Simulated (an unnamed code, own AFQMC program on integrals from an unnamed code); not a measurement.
**C2H5AlBr (doublet): AFQMC on the coupled-cluster ladder as a fragment species, def2-SVP**

Aim: compute C2H5AlBr (doublet) with auxiliary-field quantum Monte Carlo on the same integrals as coupled cluster, and set the energies side by side.


The runs, in order: PBE (unrestricted); r2SCAN (unrestricted); CCSD(T) on UHF; PBE0 (unrestricted); B3LYP (unrestricted); wB97M-V (unrestricted); CCSD(T) on UHF; B2PLYP (unrestricted); CCSD(T) on UHF; PBE (unrestricted); r2SCAN (unrestricted); PBE0 (unrestricted); B3LYP (unrestricted); wB97M-V (unrestricted); B2PLYP (unrestricted); Phaseless AFQMC, CISD trial on UHF.

## (1) The system

The geometry is a PBE0/def2-SVP stationary point (not a proven minimum). No spin-orbit coupling is included. The filled d shell of Br may be among the frozen orbitals whatever the setting's name suggests; the logs give the count.

9 atoms, charge 0, spin multiplicity 2.

Atoms are counted from 1 here; the program's logs count them from 0.

Bond lengths: C1–C2 1.524 Å, C1–H5 1.103 Å, C1–H6 1.102 Å, C1–H7 1.102 Å, C2–Al3 1.986 Å, C2–H8 1.106 Å, C2–H9 1.107 Å, Al3–Br4 2.292 Å. Angles: C2–C1–H5 111.7°, C2–C1–H6 111.9°, C2–C1–H7 111.9°, H5–C1–H6 107.0°, H5–C1–H7 107.0°, H6–C1–H7 106.9°, C1–C2–Al3 118.0°, C1–C2–H8 111.6°, C1–C2–H9 111.6°, Al3–C2–H8 104.7°, Al3–C2–H9 104.7°, H8–C2–H9 105.2°, C2–Al3–Br4 115.6°.

## (2) PBE (unrestricted)

Contents of in.yaml:

```yaml
crystal:
  periodic: [false, false, false]
  atoms:
    - {symbol: C, position_ang: [-0.109201, -0.395712, 1.504659]}
    - {symbol: C, position_ang: [0.395766, 0.628882, 0.496282]}
    - {symbol: Al, position_ang: [-0.458579, 0.674691, -1.296044]}
    - {symbol: Br, position_ang: [0.361157, 2.249298, -2.745285]}
    - {symbol: H, position_ang: [0.439549, -0.334295, 2.459055]}
    - {symbol: H, position_ang: [0.002400, -1.427292, 1.134545]}
    - {symbol: H, position_ang: [-1.176449, -0.252529, 1.736855]}
    - {symbol: H, position_ang: [0.296934, 1.661637, 0.880964]}
    - {symbol: H, position_ang: [1.474924, 0.498220, 0.288768]}
basis:
  gaussian: {orbitals: def2-SVP}
magnetization: {spin_polarized: true, initial_magnetization: 1}
hamiltonian: {xc: {name: PBE}}
output: {orbitals: {seedname: orbitals}}
```

Command:

```bash
$ dft run in.yaml --threads 1 --pin off --events-out ev --progress --plain --max-ram 8192MiB --backend cpu
```

Log:

```text
Functional definition: PBE
  name "PBE"
  cite "Perdew, Burke & Ernzerhof, Phys. Rev. Lett. 77, 3865 (1996) doi:10.1103/PhysRevLett.77.3865"
  parent pbe
  parameter kappa = 0.804
  parameter beta = 0.06672455060314922
  exchange = pbe_x(kappa = kappa, mu = beta*pi^2/3)
  correlation = pbe_c(beta = beta)
1144 factors; their error is unknown
mean field evaluation 1: about -78759.2596 eV, gradient 4.5e1 eV
mean field evaluation 2: about -78700.7997 eV, gradient 9.4e1 eV
mean field evaluation 4: about -78769.9604 eV, gradient 7.4e0 eV
mean field evaluation 8: about -78770.2669 eV, gradient 1.7e-1 eV
mean field evaluation 16: about -78770.1756 eV, gradient 2.5e-4 eV
mean field -78770.17562548 eV, -2894.7505618938 hartree, gradient 1.3e-5 eV, S^2 0.751958; 0 other end points of the search recorded, 0 dependent functions left out
reference -78770.17566490 eV, -2894.7505633423 hartree; 33, 32 occupied and 70, 71 virtual orbitals, 1144 factors
Total energy: -78770.17566490 eV, -2894.7505633423 hartree
```

It took 3.5 s on 1 thread of AMD EPYC 7R13 (Zen 3), shared host; peak memory 2.4 GiB.

From the report: ⟨S²⟩ of the determinant 0.752 (pure doublet: 0.75).

## (3) r2SCAN (unrestricted)

Edit in.yaml of step 2 so:

```diff
@@ -15,3 +15,2 @@
 magnetization: {spin_polarized: true, initial_magnetization: 1}
-hamiltonian: {xc: {name: PBE}}
-output: {orbitals: {seedname: orbitals}}
+hamiltonian: {xc: {name: r2SCAN}}
```

Launched as before.

Log:

```text
Functional definition: r2SCAN
  name "r2SCAN"
  cite "Furness, Kaplan, Ning, Perdew & Sun, J. Phys. Chem. Lett. 11, 8208 (2020) doi:10.1021/acs.jpclett.0c02405"
  cite "Furness, Kaplan, Ning, Perdew & Sun, J. Phys. Chem. Lett. 11, 9248 (2020) doi:10.1021/acs.jpclett.0c03077"
  parent r2scan
  parameter k0 = 0.174
  parameter k1 = 0.065
  parameter a1 = 4.9479
  exchange = r2scan_x(k0 = k0, k1 = k1, a1 = a1)
  correlation = r2scan_c
1144 factors; their error is unknown
mean field evaluation 1: about -78776.5003 eV, gradient 4.0e1 eV
mean field evaluation 2: about -78746.3804 eV, gradient 7.1e1 eV
mean field evaluation 4: about -78785.1962 eV, gradient 6.7e0 eV
mean field evaluation 8: about -78785.4096 eV, gradient 1.7e-1 eV
mean field evaluation 16: about -78785.3176 eV, gradient 4.8e-4 eV
mean field -78785.31761230 eV, -2895.3070196457 hartree, gradient 3.5e-5 eV, S^2 0.753732; 0 other end points of the search recorded, 0 dependent functions left out
reference -78785.31762590 eV, -2895.3070201455 hartree; 33, 32 occupied and 70, 71 virtual orbitals, 1144 factors
Total energy: -78785.31762590 eV, -2895.3070201455 hartree
```

It took 8.5 s on 1 thread of AMD EPYC 7R13 (Zen 3), shared host; peak memory 2.4 GiB.

From the report: ⟨S²⟩ of the determinant 0.754 (pure doublet: 0.75).

## (4) CCSD(T) on UHF

Edit in.yaml of step 3 so:

```diff
@@ -15,2 +15,2 @@
 magnetization: {spin_polarized: true, initial_magnetization: 1}
-hamiltonian: {xc: {name: r2SCAN}}
+correlation: {method: ccsd_t, electrons: outside_noble_gas, hamiltonian_folder: ham}
```

Command:

```bash
$ dft run in.yaml --threads 1 --pin off --events-out ev --progress --plain --max-ram 24576MiB --backend cuda --devices 0, --max-vram 18GiB
```

Log, shortened:

```text
Functional definition: HF
  name "HF"
  cite "Fock, Z. Phys. 61, 126 (1930) doi:10.1007/BF01340294"
  parent pbe
[...]
1017 factors; integrals over basis functions are off by at most 1.2e-3 eV
[...]
mean field -78711.06313897 eV, -2892.5782180823 hartree, gradient 2.3e-6 eV, S^2 0.756926; 1 other end points of the search recorded, 0 dependent functions left out
determinant -78711.06313897 eV, -2892.5782180823 hartree, with singles and doubles -78724.59411105 eV, -2893.0754721348 hartree
determinant -78708.45472859 eV, -2892.4823607687 hartree, with singles and doubles -78722.09980488 eV, -2892.9838080735 hartree
21 core orbitals not correlated: weight in the atoms' cores, before any rotation towards them, 1.000 or more for the frozen orbitals, at most 0.000 for the correlated occupied ones
reference -78711.06313897 eV, -2892.5782180823 hartree; 12, 11 occupied and 70, 71 virtual orbitals, 1017 factors
second order -12.26952307 eV of doubles, -0.00000000 eV of singles
cycle   1  -13.53124822 eV  change   -2.8e-4 eV  update   9.2e-4
[...]
cycle   7  -13.53136963 eV  change    2.3e-7 eV  update   3.5e-6
perturbative correction -0.38559896 eV, -0.0141705005 hartree
Total energy: -78724.98010757 eV, -2893.0896572450 hartree
```

Run time: 16 s. Hardware: 1 × NVIDIA H100 80GB HBM3 with 1 thread of AMD EPYC 7R13 (Zen 3), shared host; peak host memory 2.4 GiB.

From the report: ⟨S²⟩ of the determinant 0.757 (pure doublet: 0.75); correlation -13.9170 eV; T1 0.012; largest double amplitude 0.03.

This run also writes the integrals to the folder ham.

## (5) PBE0 (unrestricted)

Edit in.yaml of step 4 so:

```diff
@@ -15,2 +15,3 @@
 magnetization: {spin_polarized: true, initial_magnetization: 1}
-correlation: {method: ccsd_t, electrons: outside_noble_gas, hamiltonian_folder: ham}
+hamiltonian: {xc: {name: PBE0}}
+output: {orbitals: {seedname: orbitals}}
```

Command:

```bash
$ dft run in.yaml --threads 1 --pin off --events-out ev --progress --plain --max-ram 8192MiB --backend cpu
```

Log:

```text
Functional definition: PBE0
  name "PBE0"
  cite "Adamo & Barone, J. Chem. Phys. 110, 6158 (1999) doi:10.1063/1.478522"
  cite "Perdew, Burke & Ernzerhof, Phys. Rev. Lett. 77, 3865 (1996) doi:10.1103/PhysRevLett.77.3865"
  parent pbe
  parameter a = 0.25
  parameter kappa = 0.804
  parameter beta = 0.06672455060314922
  exchange = (1 - a)*pbe_x(kappa = kappa, mu = beta*pi^2/3) + a*exact_x
  correlation = pbe_c(beta = beta)
1017 factors; integrals over basis functions are off by at most 1.2e-3 eV
mean field evaluation 1: about -78766.9444 eV, gradient 3.5e1 eV
mean field evaluation 2: about -78760.1971 eV, gradient 4.8e1 eV
mean field evaluation 4: about -78773.6603 eV, gradient 2.6e0 eV
mean field evaluation 8: about -78773.7807 eV, gradient 1.0e-1 eV
mean field evaluation 16: about -78773.7808 eV, gradient 1.8e-4 eV
mean field -78773.78081303 eV, -2894.8830500926 hartree, gradient 5.7e-5 eV, S^2 0.752844; 0 other end points of the search recorded, 0 dependent functions left out
reference -78773.78084337 eV, -2894.8830512074 hartree; 33, 32 occupied and 70, 71 virtual orbitals, 1017 factors
Total energy: -78773.78084337 eV, -2894.8830512074 hartree
```

Run time: 4.7 s. Hardware: 1 thread of AMD EPYC 7R13 (Zen 3), shared host; peak memory 2.4 GiB.

From the report: ⟨S²⟩ of the determinant 0.753 (pure doublet: 0.75).

## (6) B3LYP (unrestricted)

Edit in.yaml of step 5 so:

```diff
@@ -15,3 +15,2 @@
 magnetization: {spin_polarized: true, initial_magnetization: 1}
-hamiltonian: {xc: {name: PBE0}}
-output: {orbitals: {seedname: orbitals}}
+hamiltonian: {xc: {name: B3LYP}}
```

The command is unchanged.

Log, shortened:

```text
Functional definition: B3LYP
  name "B3LYP"
  cite "Stephens, Devlin, Chabalowski & Frisch, J. Phys. Chem. 98, 11623 (1994) doi:10.1021/j100096a001"
  cite "Becke, Phys. Rev. A 38, 3098 (1988) doi:10.1103/PhysRevA.38.3098"
  cite "Lee, Yang & Parr, Phys. Rev. B 37, 785 (1988) doi:10.1103/PhysRevB.37.785"
  cite "Vosko, Wilk & Nusair, Can. J. Phys. 58, 1200 (1980) doi:10.1139/p80-159"
[...]
1017 factors; integrals over basis functions are off by at most 1.2e-3 eV
[...]
mean field -78788.95037265 eV, -2895.4405211261 hartree, gradient 6.6e-5 eV, S^2 0.752507; 0 other end points of the search recorded, 0 dependent functions left out
reference -78788.95062560 eV, -2895.4405304218 hartree; 33, 32 occupied and 70, 71 virtual orbitals, 1017 factors
Total energy: -78788.95062560 eV, -2895.4405304218 hartree
```

Run time: 4.7 s. Hardware: 1 thread of AMD EPYC 7R13 (Zen 3), shared host; peak memory 2.4 GiB.

From the report: ⟨S²⟩ of the determinant 0.753 (pure doublet: 0.75).

## (7) wB97M-V (unrestricted)

Edit in.yaml of step 6 so:

```diff
@@ -15,2 +15,3 @@
 magnetization: {spin_polarized: true, initial_magnetization: 1}
-hamiltonian: {xc: {name: B3LYP}}
+hamiltonian: {xc: {name: wB97M-V}}
+output: {orbitals: {seedname: orbitals}}
```

Same command.

Log, shortened:

```text
Functional definition: wB97M-V
  name "wB97M-V"
  cite "Mardirossian & Head-Gordon, J. Chem. Phys. 144, 214110 (2016) doi:10.1063/1.4952647"
  cite "Becke, J. Chem. Phys. 107, 8554 (1997) doi:10.1063/1.475007"
  cite "Vydrov & Van Voorhis, J. Chem. Phys. 133, 244103 (2010) doi:10.1063/1.3521275"
  # Of w^i u^j: cxij and so on, Table III.
[...]
  gx(w, u) = 1 - cx + cx01*u + cx10*w
  gss(w, u) = css00 + css04*u^4 + css10*w + css20*w^2 + css43*w^4*u^3
  gos(w, u) = cos00 + cos10*w + (cos20 + cos21*u)*w^2 + (cos60 + cos61*u)*w^6
[...]
      + integral(e_c_pw_mod_opposite_spin*gos(b97_w_opposite, b97_u_opposite)) + vv10(b, c)
1017 factors; integrals over basis functions are off by at most 1.2e-3 eV
276 factors; integrals over basis functions are off by at most 8.4e-6 eV
[...]
mean field -78781.78233038 eV, -2895.1771004315 hartree, gradient 7.2e-5 eV, S^2 0.752126; 0 other end points of the search recorded, 0 dependent functions left out
reference -78781.78237308 eV, -2895.1771020006 hartree; 33, 32 occupied and 70, 71 virtual orbitals, 1017 factors
Total energy: -78781.78237308 eV, -2895.1771020006 hartree
```

Run time: 18 s. Hardware: 1 thread of AMD EPYC 7R13 (Zen 3), shared host; peak memory 2.4 GiB.

From the report: ⟨S²⟩ of the determinant 0.752 (pure doublet: 0.75).

## (8) CCSD(T) on UHF

Edit in.yaml of step 7 so:

```diff
@@ -13,5 +13,4 @@
 basis:
-  gaussian: {orbitals: def2-SVP}
+  gaussian: {orbitals: def2-TZVPP}
 magnetization: {spin_polarized: true, initial_magnetization: 1}
-hamiltonian: {xc: {name: wB97M-V}}
-output: {orbitals: {seedname: orbitals}}
+correlation: {method: ccsd_t, electrons: outside_noble_gas}
```

Command:

```bash
$ dft run in.yaml --threads 1 --pin off --events-out ev --progress --plain --max-ram 24576MiB --backend cuda --devices 0, --max-vram 18GiB
```

Log, shortened:

```text
Functional definition: HF
  name "HF"
  cite "Fock, Z. Phys. 61, 126 (1930) doi:10.1007/BF01340294"
  parent pbe
[...]
1338 factors; integrals over basis functions are off by at most 1.0e-3 eV
[...]
mean field -78724.29086317 eV, -2893.0643279805 hartree, gradient 4.0e-6 eV, S^2 0.758068; 1 other end points of the search recorded, 0 dependent functions left out
determinant -78724.29086317 eV, -2893.0643279805 hartree, with singles and doubles -78741.12075225 eV, -2893.6828149968 hartree
determinant -78721.74804976 eV, -2892.9708813112 hartree, with singles and doubles -78738.65037862 eV, -2893.5920304401 hartree
21 core orbitals not correlated: weight in the atoms' cores, before any rotation towards them, 1.000 or more for the frozen orbitals, at most 0.000 for the correlated occupied ones
reference -78724.29086317 eV, -2893.0643279805 hartree; 12, 11 occupied and 189, 190 virtual orbitals, 1338 factors
second order -15.42297310 eV of doubles, -0.00000000 eV of singles
cycle   1  -16.61634797 eV  change    -1.0e0 eV  update   2.6e-2
[...]
cycle   9  -16.65052883 eV  change    1.7e-5 eV  update   1.5e-5
perturbative correction -0.67520080 eV, -0.0248131719 hartree
Total energy: -78741.61659280 eV, -2893.7010368006 hartree
```

Wall time 24 s (1 × NVIDIA H100 80GB HBM3 with 1 thread of AMD EPYC 7R13 (Zen 3), shared host); peak host memory 2.4 GiB.

From the report: ⟨S²⟩ of the determinant 0.758 (pure doublet: 0.75); correlation -17.3257 eV; T1 0.013; largest double amplitude 0.02.

## (9) B2PLYP (unrestricted)

Edit in.yaml of step 8 so:

```diff
@@ -13,4 +13,5 @@
 basis:
-  gaussian: {orbitals: def2-TZVPP}
+  gaussian: {orbitals: def2-SVP}
 magnetization: {spin_polarized: true, initial_magnetization: 1}
-correlation: {method: ccsd_t, electrons: outside_noble_gas}
+hamiltonian: {xc: {name: B2PLYP}}
+correlation: {electrons: outside_noble_gas}
```

Command:

```bash
$ dft run in.yaml --threads 1 --pin off --events-out ev --progress --plain --max-ram 8192MiB --backend cpu
```

Log, shortened:

```text
Functional definition: B2PLYP
  name "B2PLYP"
  cite "Grimme, J. Chem. Phys. 124, 034108 (2006) doi:10.1063/1.2148954"
  cite "Becke, Phys. Rev. A 38, 3098 (1988) doi:10.1103/PhysRevA.38.3098"
  cite "Lee, Yang & Parr, Phys. Rev. B 37, 785 (1988) doi:10.1103/PhysRevB.37.785"
[...]
1017 factors; integrals over basis functions are off by at most 1.2e-3 eV
[...]
mean field -78765.78193854 eV, -2894.5890968769 hartree, gradient 8.6e-6 eV, S^2 0.754712; 0 other end points of the search recorded, 0 dependent functions left out
21 core orbitals not correlated: weight in the atoms' cores, before any rotation towards them, 1.000 or more for the frozen orbitals, at most 0.000 for the correlated occupied ones
reference -78765.78210108 eV, -2894.5891028499 hartree; 12, 11 occupied and 70, 71 virtual orbitals, 1017 factors
second order -15.06501565 eV of doubles, -0.00000000 eV of singles
Total energy: -78769.84965530 eV, -2894.7385827106 hartree
```

Wall time 6 s (1 thread of AMD EPYC 7R13 (Zen 3), shared host); peak memory 2.4 GiB.

From the report: ⟨S²⟩ of the determinant 0.755 (pure doublet: 0.75).

## (10) CCSD(T) on UHF

Edit in.yaml of step 9 so:

```diff
@@ -13,5 +13,4 @@
 basis:
-  gaussian: {orbitals: def2-SVP}
+  gaussian: {orbitals: "def2-QZVPP.json"}
 magnetization: {spin_polarized: true, initial_magnetization: 1}
-hamiltonian: {xc: {name: B2PLYP}}
-correlation: {electrons: outside_noble_gas}
+correlation: {method: ccsd_t, electrons: outside_noble_gas}
```

Command:

```bash
$ dft run in.yaml --threads 1 --pin off --events-out ev --progress --plain --max-ram 24576MiB --backend cuda --devices 0, --max-vram 18GiB
```

Log, shortened:

```text
Functional definition: HF
  name "HF"
  cite "Fock, Z. Phys. 61, 126 (1930) doi:10.1007/BF01340294"
  parent pbe
[...]
2558 factors; integrals over basis functions are off by at most 8.3e-4 eV
[...]
mean field -78725.91781533 eV, -2893.1241173696 hartree, gradient 2.2e-6 eV, S^2 0.758124; 1 other end points of the search recorded, 0 dependent functions left out
determinant -78725.91781533 eV, -2893.1241173696 hartree, with singles and doubles -78743.99512917 eV, -2893.7884464002 hartree
determinant -78723.39102347 eV, -2893.0312594817 hartree, with singles and doubles -78741.52424525 eV, -2893.6976430908 hartree
21 core orbitals not correlated: weight in the atoms' cores, before any rotation towards them, 1.000 or more for the frozen orbitals, at most 0.000 for the correlated occupied ones
reference -78725.91781533 eV, -2893.1241173696 hartree; 12, 11 occupied and 390, 391 virtual orbitals, 2558 factors
second order -16.63628432 eV of doubles, -0.00000000 eV of singles
cycle   1  -17.64854439 eV  change    -1.7e0 eV  update   3.0e-2
[...]
cycle   9  -17.70539966 eV  change    2.3e-5 eV  update   1.7e-5
perturbative correction -0.76377631 eV, -0.0280682618 hartree
Total energy: -78744.38699130 eV, -2893.8028470678 hartree
```

Run time: 2.5 min. Hardware: 1 × NVIDIA H100 80GB HBM3 with 1 thread of AMD EPYC 7R13 (Zen 3), shared host; peak host memory 2.6 GiB.

From the report: ⟨S²⟩ of the determinant 0.758 (pure doublet: 0.75); correlation -18.4692 eV; T1 0.012; largest double amplitude 0.02.

## (11) PBE (unrestricted)

Edit in.yaml of step 10 so:

```diff
@@ -13,4 +13,5 @@
 basis:
-  gaussian: {orbitals: "def2-QZVPP.json"}
+  gaussian: {orbitals: def2-TZVP}
 magnetization: {spin_polarized: true, initial_magnetization: 1}
-correlation: {method: ccsd_t, electrons: outside_noble_gas}
+hamiltonian: {xc: {name: PBE}}
+output: {orbitals: {seedname: orbitals}}
```

Launched as before.

Log:

```text
Functional definition: PBE
  name "PBE"
  cite "Perdew, Burke & Ernzerhof, Phys. Rev. Lett. 77, 3865 (1996) doi:10.1103/PhysRevLett.77.3865"
  parent pbe
  parameter kappa = 0.804
  parameter beta = 0.06672455060314922
  exchange = pbe_x(kappa = kappa, mu = beta*pi^2/3)
  correlation = pbe_c(beta = beta)
1215 factors; their error is unknown
mean field evaluation 1: about -78769.1422 eV, gradient 5.4e1 eV
mean field evaluation 2: about -78666.8895 eV, gradient 1.1e2 eV
mean field evaluation 4: about -78783.0084 eV, gradient 9.6e0 eV
mean field evaluation 8: about -78783.4446 eV, gradient 8.7e-2 eV
mean field evaluation 16: about -78783.4012 eV, gradient 2.9e-4 eV
mean field -78783.40121402 eV, -2895.2365933078 hartree, gradient 8.7e-6 eV, S^2 0.752260; 0 other end points of the search recorded, 0 dependent functions left out
reference -78783.40125816 eV, -2895.2365949302 hartree; 33, 32 occupied and 144, 145 virtual orbitals, 1215 factors
Total energy: -78783.40125816 eV, -2895.2365949302 hartree
```

Wall time 9.5 s (1 × NVIDIA H100 80GB HBM3 with 1 thread of AMD EPYC 7R13 (Zen 3), shared host); peak host memory 2.4 GiB.

From the report: ⟨S²⟩ of the determinant 0.752 (pure doublet: 0.75).

## (12) r2SCAN (unrestricted)

Edit in.yaml of step 11 so:

```diff
@@ -15,3 +15,2 @@
 magnetization: {spin_polarized: true, initial_magnetization: 1}
-hamiltonian: {xc: {name: PBE}}
-output: {orbitals: {seedname: orbitals}}
+hamiltonian: {xc: {name: r2SCAN}}
```

Launched as before.

Log:

```text
Functional definition: r2SCAN
  name "r2SCAN"
  cite "Furness, Kaplan, Ning, Perdew & Sun, J. Phys. Chem. Lett. 11, 8208 (2020) doi:10.1021/acs.jpclett.0c02405"
  cite "Furness, Kaplan, Ning, Perdew & Sun, J. Phys. Chem. Lett. 11, 9248 (2020) doi:10.1021/acs.jpclett.0c03077"
  parent r2scan
  parameter k0 = 0.174
  parameter k1 = 0.065
  parameter a1 = 4.9479
  exchange = r2scan_x(k0 = k0, k1 = k1, a1 = a1)
  correlation = r2scan_c
1215 factors; their error is unknown
mean field evaluation 1: about -78786.5380 eV, gradient 4.9e1 eV
mean field evaluation 2: about -78736.6763 eV, gradient 9.0e1 eV
mean field evaluation 4: about -78798.1020 eV, gradient 6.9e0 eV
mean field evaluation 8: about -78798.3259 eV, gradient 2.5e-1 eV
mean field evaluation 16: about -78798.2791 eV, gradient 4.5e-3 eV
mean field -78798.27906486 eV, -2895.7833442417 hartree, gradient 4.7e-5 eV, S^2 0.754456; 0 other end points of the search recorded, 0 dependent functions left out
reference -78798.27908030 eV, -2895.7833448090 hartree; 33, 32 occupied and 144, 145 virtual orbitals, 1215 factors
Total energy: -78798.27908030 eV, -2895.7833448090 hartree
```

It took 12 s on 1 × NVIDIA H100 80GB HBM3 with 1 thread of AMD EPYC 7R13 (Zen 3), shared host; peak host memory 2.4 GiB.

From the report: ⟨S²⟩ of the determinant 0.754 (pure doublet: 0.75).

## (13) PBE0 (unrestricted)

Edit in.yaml of step 12 so:

```diff
@@ -15,2 +15,3 @@
 magnetization: {spin_polarized: true, initial_magnetization: 1}
-hamiltonian: {xc: {name: r2SCAN}}
+hamiltonian: {xc: {name: PBE0}}
+output: {orbitals: {seedname: orbitals}}
```

Launched as before.

Log:

```text
Functional definition: PBE0
  name "PBE0"
  cite "Adamo & Barone, J. Chem. Phys. 110, 6158 (1999) doi:10.1063/1.478522"
  cite "Perdew, Burke & Ernzerhof, Phys. Rev. Lett. 77, 3865 (1996) doi:10.1103/PhysRevLett.77.3865"
  parent pbe
  parameter a = 0.25
  parameter kappa = 0.804
  parameter beta = 0.06672455060314922
  exchange = (1 - a)*pbe_x(kappa = kappa, mu = beta*pi^2/3) + a*exact_x
  correlation = pbe_c(beta = beta)
1272 factors; their error is unknown
mean field evaluation 1: about -78777.4009 eV, gradient 4.3e1 eV
mean field evaluation 2: about -78765.9514 eV, gradient 5.9e1 eV
mean field evaluation 4: about -78786.3798 eV, gradient 3.8e0 eV
mean field evaluation 8: about -78786.4459 eV, gradient 7.9e-2 eV
mean field evaluation 16: about -78786.8821 eV, gradient 4.0e-4 eV
mean field -78786.88205222 eV, -2895.3645117523 hartree, gradient 4.1e-5 eV, S^2 0.753286; 0 other end points of the search recorded, 0 dependent functions left out
reference -78786.88208502 eV, -2895.3645129577 hartree; 33, 32 occupied and 144, 145 virtual orbitals, 1272 factors
Total energy: -78786.88208502 eV, -2895.3645129577 hartree
```

Run time: 12 s. Hardware: 1 × NVIDIA H100 80GB HBM3 with 1 thread of AMD EPYC 7R13 (Zen 3), shared host; peak host memory 2.4 GiB.

From the report: ⟨S²⟩ of the determinant 0.753 (pure doublet: 0.75).

(Continued in part 2 of 2.)
